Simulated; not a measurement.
# AlGaB (doublet): geometry optimisation

Aim: relax a generated start of AlGaB (doublet) and see which bonds hold.

Program: an electronic-structure code, Gaussian basis. Level of theory: UKS PBE0/def2-TZVP. These are calculated values, not measurements.

## 1. Starting geometry

3 atoms, charge 0, spin multiplicity 2.

Atoms are counted from 1 here; the program's logs count them from 0.

Bond lengths: Al1–B2 2.008 Å, B2–Ga3 1.972 Å. Angles: Al1–B2–Ga3 88.0°.

The start was built by rule and, where that kept it together, relaxed with GFN2-xTB. Sticks and bond lists go by distance. No spin-orbit coupling is included. 

## 2. Relaxation

Input file in.yaml:

```yaml
crystal:
  periodic: [false, false, false]
  atoms:
    - {symbol: Al, position_ang: [-1.934273, -0.154777, -0.001847]}
    - {symbol: B, position_ang: [-0.533647, 1.284029, 0.010584]}
    - {symbol: Ga, position_ang: [0.831274, -0.139201, -0.000926]}
basis:
  gaussian: {orbitals: def2-TZVP}
magnetization: {spin_polarized: true, initial_magnetization: 1}
hamiltonian: {xc: pbe0}
relax: {f_tol: 0.004, max_steps: 80}
```

Launch:

```
$ dft run in.yaml --threads 1 --pin off --events-out ev --progress --plain --max-ram 2176MiB
```

The log of the run:

```text
Functional definition: PBE0
  name "PBE0"
  cite "Adamo & Barone, J. Chem. Phys. 110, 6158 (1999) doi:10.1063/1.478522"
  cite "Perdew, Burke & Ernzerhof, Phys. Rev. Lett. 77, 3865 (1996) doi:10.1103/PhysRevLett.77.3865"
  parent pbe
  parameter a = 0.25
  parameter kappa = 0.804
  parameter beta = 0.06672455060314922
  exchange = (1 - a)*pbe_x(kappa = kappa, mu = beta*pi^2/3) + a*exact_x
  correlation = pbe_c(beta = beta)
861 factors; their error is unknown
mean field evaluation 1: about -59626.5867 eV, gradient 3.8e1 eV
mean field evaluation 2: about -59598.5341 eV, gradient 5.7e1 eV
mean field evaluation 4: about -59635.5720 eV, gradient 9.0e0 eV
mean field evaluation 8: about -59636.0735 eV, gradient 2.0e-1 eV
mean field evaluation 16: about -59636.2793 eV, gradient 9.4e-3 eV
mean field evaluation 32: about -59636.2793 eV, gradient 1.3e-4 eV
mean field evaluation 64: about -59636.2792 eV, gradient 1.5e-2 eV
mean field evaluation 96: about -59597.8627 eV, gradient 5.7e1 eV
mean field evaluation 128: about -59636.2793 eV, gradient 7.7e-5 eV
mean field evaluation 160: about -59635.3037 eV, gradient 5.8e0 eV
mean field -59636.38609635 eV, -2191.5967660464 hartree, gradient 2.1e-7 eV, S^2 1.442389; 14 other end points of the search recorded, 0 dependent functions left out
the calculation of the forces begins
reference -59636.38611926 eV, -2191.5967668886 hartree; 25, 24 occupied and 91, 92 virtual orbitals, 861 factors
relax step   1: F+E_penalty+E_count = -59636.38609635 eV  Δ(F+E_penalty+E_count) = +0.000e0 eV  max|allowed force component| = 8.955e-1 eV/Å  Δτ_max = 0.0000 Å  (516 SCF iters, accepted)
these checks for a lower state are left out or cut short: starts, cluster_reference, orbital_swaps, neighbouring_geometries, increment
861 factors; their error is unknown
mean field evaluation 192: about -59636.2155 eV, gradient 4.2e-2 eV
mean field -59636.41807686 eV, -2191.5979413084 hartree, gradient 6.7e-6 eV, S^2 1.427799; 0 other end points of the search recorded, 0 dependent functions left out
the calculation of the forces begins
reference -59636.41809980 eV, -2191.5979421515 hartree; 25, 24 occupied and 91, 92 virtual orbitals, 861 factors
relax step   2: F+E_penalty+E_count = -59636.41807686 eV  Δ(F+E_penalty+E_count) = -3.198e-2 eV  max|allowed force component| = 4.713e-1 eV/Å  Δτ_max = 0.0379 Å  (72 SCF iters, accepted)
these checks for a lower state are left out or cut short: starts, cluster_reference, orbital_swaps, neighbouring_geometries, increment
861 factors; their error is unknown
mean field -59636.43137094 eV, -2191.5984298569 hartree, gradient 2.3e-7 eV, S^2 1.363962; 0 other end points of the search recorded, 0 dependent functions left out
the calculation of the forces begins
reference -59636.43139388 eV, -2191.5984307002 hartree; 25, 24 occupied and 91, 92 virtual orbitals, 861 factors
relax step   3: F+E_penalty+E_count = -59636.43137094 eV  Δ(F+E_penalty+E_count) = -1.329e-2 eV  max|allowed force component| = 5.393e-2 eV/Å  Δτ_max = 0.0548 Å  (127 SCF iters, accepted)
these checks for a lower state are left out or cut short: starts, cluster_reference, orbital_swaps, neighbouring_geometries, increment
861 factors; their error is unknown
mean field evaluation 224: about -59636.4324 eV, gradient 6.4e-5 eV
mean field -59636.43237255 eV, -2191.5984666655 hartree, gradient 2.5e-7 eV, S^2 1.403667; 0 other end points of the search recorded, 0 dependent functions left out
the calculation of the forces begins
reference -59636.43239554 eV, -2191.5984675103 hartree; 25, 24 occupied and 91, 92 virtual orbitals, 861 factors
relax step   4: F+E_penalty+E_count = -59636.43237255 eV  Δ(F+E_penalty+E_count) = -1.002e-3 eV  max|allowed force component| = 1.482e-2 eV/Å  Δτ_max = 0.0189 Å  (121 SCF iters, accepted)
these checks for a lower state are left out or cut short: starts, cluster_reference, orbital_swaps, neighbouring_geometries, increment
861 factors; their error is unknown
mean field -59636.43239692 eV, -2191.5984675610 hartree, gradient 3.3e-6 eV, S^2 1.403969; 0 other end points of the search recorded, 0 dependent functions left out
the calculation of the forces begins
reference -59636.43241991 eV, -2191.5984684058 hartree; 25, 24 occupied and 91, 92 virtual orbitals, 861 factors
relax step   5: F+E_penalty+E_count = -59636.43239692 eV  Δ(F+E_penalty+E_count) = -2.437e-5 eV  max|allowed force component| = 4.337e-3 eV/Å  Δτ_max = 0.0012 Å  (60 SCF iters, accepted)
these checks for a lower state are left out or cut short: starts, cluster_reference, orbital_swaps, neighbouring_geometries, increment
861 factors; their error is unknown
mean field -59636.43239905 eV, -2191.5984676393 hartree, gradient 8.2e-6 eV, S^2 1.403736; 0 other end points of the search recorded, 0 dependent functions left out
the calculation of the forces begins
reference -59636.43242204 eV, -2191.5984684841 hartree; 25, 24 occupied and 91, 92 virtual orbitals, 861 factors
relax step   6: F+E_penalty+E_count = -59636.43239905 eV  Δ(F+E_penalty+E_count) = -2.131e-6 eV  max|allowed force component| = 3.907e-5 eV/Å  Δτ_max = 0.0004 Å  (59 SCF iters, accepted)
861 factors; their error is unknown
mean field evaluation 256: about -59601.1635 eV, gradient 5.5e1 eV
mean field evaluation 288: about -59636.3439 eV, gradient 1.6e-5 eV
mean field evaluation 320: about -59636.3437 eV, gradient 3.1e-2 eV
mean field evaluation 352: about -59636.1340 eV, gradient 2.0e-1 eV
mean field evaluation 384: about -59636.3439 eV, gradient 8.8e-6 eV
mean field evaluation 416: about -59636.3657 eV, gradient 1.6e0 eV
mean field -59636.43239905 eV, -2191.5984676393 hartree, gradient 8.2e-6 eV, S^2 1.403736; 13 other end points of the search recorded, 0 dependent functions left out
the calculation of the forces begins
reference -59636.43242204 eV, -2191.5984684841 hartree; 25, 24 occupied and 91, 92 virtual orbitals, 861 factors
Total energy: -59636.43242204 eV, -2191.5984684841 hartree
Atom 0 at    -1.876455    -0.187842    -0.002107 Å, force     0.000004     0.000012     0.000000 eV/Å
Atom 1 at    -0.546479     1.366368     0.011269 Å, force    -0.000039     0.000023     0.000000 eV/Å
Atom 2 at     0.786288    -0.188475    -0.001351 Å, force     0.000035    -0.000034    -0.000000 eV/Å
Dipole moment:    -0.045141    -0.328800    -0.005576 e Å
```

It took 97 s on 1 thread of Intel Xeon 6975P-C, shared host; peak memory 0.42 GiB.

Relaxation path:

```
step  energy from step 1 (eV)  largest force component (eV/Å)
   1                   0.0000                          0.8955
   2                  -0.0320                          0.4713
   3                  -0.0453                          0.0539
   4                  -0.0463                          0.0148
   5                  -0.0463                          0.0043
   6                  -0.0463                          0.0000
```

Distances of close pairs at the start and the end, largest changes first:

```
   bond  before (Å)  after (Å)  change (Å)
Al1–Ga3       2.766      2.663      -0.103
 B2–Ga3       1.972      2.048      +0.076
 Al1–B2       2.008      2.046      +0.038
```

Mulliken charges at the end point, from the report:

```
atom  value (e)
 Al1       0.03
  B2      -0.06
 Ga3       0.03
```

At the end: Bond lengths: Al1–B2 2.046 Å, Al1–Ga3 2.663 Å, B2–Ga3 2.048 Å. Angles: B2–Al1–Ga3 49.5°, Al1–B2–Ga3 81.2°, Al1–Ga3–B2 49.4°.

## 3. What came out

| quantity | value |
| --- | --- |
| steps | 6 |
| energy gained | 0.046 eV |
| shift from the start (rms) | 0.073 Å |
| total energy | -59636.4324 eV |
| dipole moment | 1.59 D |
| ⟨S²⟩ | 1.404 |

In words: By distance, Al1–Ga3 formed. Al1–Ga3 went from 2.766 to 2.663 Å. The determinant is spin-contaminated (excess 0.65). No vibrations were run, so this is a stationary point, not a proven minimum, and this spin need not be the ground state's.
